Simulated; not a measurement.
# MgO (Periclase): the dielectric function from several functionals

How does MgO (Periclase) absorb light if electrons and holes don't interact? The runs, in order: HSE06 for the gap; optics with PBE on 8×8×8; optics with r2SCAN on 8×8×8; optics with PBE and scissors to the HSE06 gap on 8×8×8.

The COD entry's cell or inner coordinates are ideal or old and differ from later refinements, so a difference from it is no clean test against experiment.

Method: plane waves, PAW; no local fields, no excitons.

1 further run of the same task is left out (it didn't finish).

## (1) The starting structure

It takes space group Fm-3m (No. 225, cubic). The conventional cell has a = 4.204 Å, b = 4.204 Å, c = 4.204 Å, α = 90.00°, β = 90.00°, γ = 90.00°. Mg (site symmetry m-3m) has 6 O at 2.10 Å as nearest neighbours. O (site symmetry m-3m) is surrounded by 6 Mg at 2.10 Å.

Structure file:

```cif
data_structure
_symmetry_space_group_name_H-M 'P 1'
_symmetry_Int_Tables_number 1
_cell_length_a 2.9729
_cell_length_b 2.9729
_cell_length_c 2.9729
_cell_angle_alpha 60.000
_cell_angle_beta 60.000
_cell_angle_gamma 60.000
_cell_volume 18.58
loop_
_atom_site_label
_atom_site_type_symbol
_atom_site_fract_x
_atom_site_fract_y
_atom_site_fract_z
_atom_site_occupancy
Mg1 Mg 0.00000 0.00000 0.00000 1
O1 O 0.50000 0.50000 0.50000 1
```

Cell and atoms come from an earlier r2SCAN relaxation.

## (2) HSE06 levels at special points

File input.yaml:

```yaml
crystal:
  lattice:
    - [0.0, 2.1021680256, 2.1021680256]
    - [2.1021680256, 0.0, 2.1021680256]
    - [2.1021680256, 2.1021680256, 0.0]
  atoms:
    - { symbol: Mg, position: [0.0, 0.0, 0.0] }
    - { symbol: O, position: [0.5, 0.5, 0.5] }
kpoints:
  mp_grid: { grid: [6, 6, 6] }
  band_path:
    path:
      - [0.0, 0.0, 0.0]
      - [0.5, 0.0, 0.5]
      - [0.625, 0.25, 0.625]
      - [0.375, 0.375, 0.75]
      - [0.5, 0.5, 0.5]
      - [0.5, 0.25, 0.75]
    npoints: 1
hamiltonian:
  xc: hse06
scf:
  occupations: { method: fixed }
  n_extra_bands: 4
output:
  forces: true
  stress: true
  eigenvalues: true
```

Command:

```sh
$ dft run input.yaml --threads 4 --pin off --max-ram 3686MiB --backend cpu --events-out ev --progress --plain --runs-dir out
```

The runs that follow: Optics, PBE; Optics, r2SCAN; Optics, PBE with a scissors shift.

Before running them: what should the planned runs give, taken together? Wanted: ε∞, PBE; ε∞, r2SCAN; tallest peak of ε₂, PBE; tallest peak of ε₂, r2SCAN; HSE06 direct gap.

As calculated:

| quantity | value |
| --- | --- |
| ε∞, PBE | 3.25 |
| ε∞, r2SCAN | 2.96 |
| ε∞, PBE + 1.75 eV scissors | 2.96 |
| tallest peak of ε₂, PBE | 6.0 at 11.05 eV |
| tallest peak of ε₂, r2SCAN | 5.5 at 12.00 eV |
| tallest peak of ε₂, PBE + 1.75 eV scissors | 6.0 at 12.80 eV |
| HSE06 direct gap | 6.54 eV |

What this shows: From PBE to PBE + 1.75 eV scissors the direct gap grows from 4.80 to 6.54 eV, and ε∞ goes from 3.25 to 2.96: a wider gap screens less. Local fields and excitons are left out: both change ε∞, and without excitons the onset lacks its lines.

**Sources of the measured values.**

“Infrared Optical Properties of Ferropericlase (Mg1-xFexO): Experiment and Theory”, 2007, arxiv:0704.2267 reports, for a bulk crystal of MgO at 295 K: high-frequency dielectric constant 2.95 ± 0.1.

Cost: 4 timed runs behind this (inputs of 2 atoms) took 3.6 to 10 s of wall time each, on 4 threads of Arm Neoverse N1. Of these: HSE06 single point, 10 s. The hosts were shared, so the times are rough. The program was a development build.
